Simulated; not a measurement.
**WO+ (sextet): trial inputs and their diagnosis**

2 inputs are run for WO+ (sextet) as typed; the log has to tell whether the result can be used and what must change.

The runs use an electronic-structure code, Gaussian basis; the settings change from run to run.

17 further runs of the same task are left out: 2 for a known fault of the program, 5 that didn't finish, 10 set aside as unsound or not needed. Runs told in other sessions of the task aren't counted.

## Step 1: The geometry

The geometry is a PBE0/def2-TZVP stationary point (not a proven minimum) of the parent state, kept for this charge and spin. No spin-orbit coupling is included. Elements past krypton take def2 core potentials.

2 atoms, charge 1, spin multiplicity 6.

Atoms are counted from 1 here; the program's logs count them from 0.

Bond lengths: W1–O2 1.995 Å.

## Step 2: Attempt 1

File in.yaml:

```yaml
crystal:
  periodic: [false, false, false]
  atoms:
    - {symbol: W, position_ang: [0.000000, 0.000000, 0.000000]}
    - {symbol: O, position_ang: [0.000000, 0.000000, 1.994600]}
basis:
  gaussian: {orbitals: def2-SVP}
total_charge: 1
magnetization: {spin_polarized: false, initial_magnetization: 5}
hamiltonian: {xc: {name: PBE0}}
correlation: {method: ccsd, electrons: outside_noble_gas}
scf: {max_iter: 3}
```

Started as:

```
dft run in.yaml --threads 1 --pin off --events-out ev --progress --plain --max-ram 2393MiB
```

Output:

```text
Error: invalid value for `basis.gaussian`: such a run doesn't read scf.max_iter; remove what it names
```

Run time: 0.03 s. Hardware: 1 thread of Arm Neoverse V1, shared host.

Diagnosis: The run was refused. The input holds a key that the program doesn't read here. Fix: remove it or spell it as the reference does.

## Step 3: Attempt 2

File in.yaml:

```yaml
crystal:
  periodic: [false, false, false]
  atoms:
    - {symbol: W, position_ang: [0.000000, 0.000000, 0.000000]}
    - {symbol: O, position_ang: [0.000000, 0.000000, 1.994600]}
basis:
  gaussian: {orbitals: def2-TZVPP}
total_charge: 1
magnetization: {spin_polarized: false, initial_magnetization: 5}
correlation: {method: ccsdtq, electrons: all}
accuracy: high
scf: {lower_state_search: off}
output: {forces: true}
```

Launched as before.

Output:

```text
Functional definition: HF
  name "HF"
  cite "Fock, Z. Phys. 61, 126 (1930) doi:10.1007/BF01340294"
  parent pbe
  exchange = exact_x
  correlation = 0
these checks for a lower state are left out or cut short: starts, cluster_reference, orbital_swaps, neighbouring_geometries, increment
1241 factors; integrals over basis functions are off by at most 3.8e-9 eV
mean field evaluation 1: about -3829.3096 eV, gradient 4.6e1 eV
mean field evaluation 2: about -3829.3224 eV, gradient 4.6e1 eV
mean field evaluation 4: about -3834.1957 eV, gradient 1.2e1 eV
mean field evaluation 8: about -3834.8132 eV, gradient 6.1e-1 eV
mean field evaluation 16: about -3834.8150 eV, gradient 9.0e-6 eV
mean field evaluation 32: about -3835.0889 eV, gradient 3.4e-7 eV
mean field -3835.08891318 eV, -140.9369180426 hartree, gradient 2.6e-8 eV, S^2 8.750000; 1 other end points of the search recorded, 0 dependent functions left out
reference -3835.08891318 eV, -140.9369180426 hartree; 13, 8 occupied and 74, 79 virtual orbitals, 1241 factors
```

Run time: 99 s. Hardware: 1 thread of Arm Neoverse V1, shared host.

Diagnosis: The run was cut at its time limit. The job is too large for the time given. Cure: a smaller basis or space, or a lower level; a longer limit helps only where the log shows it near its end.

## Step 4: Summary

| attempt | level | ended | cause | time |
| --- | --- | --- | --- | --- |
| 1 | CCSD/def2-SVP | refused | the input holds a key that the program doesn't read here | 0.03 s |
| 2 | CCSDTQ on ROHF/def2-TZVPP | cut at its time limit | the job is too large for the time given | 99 s |

1 refused, 1 cut at its time limit.
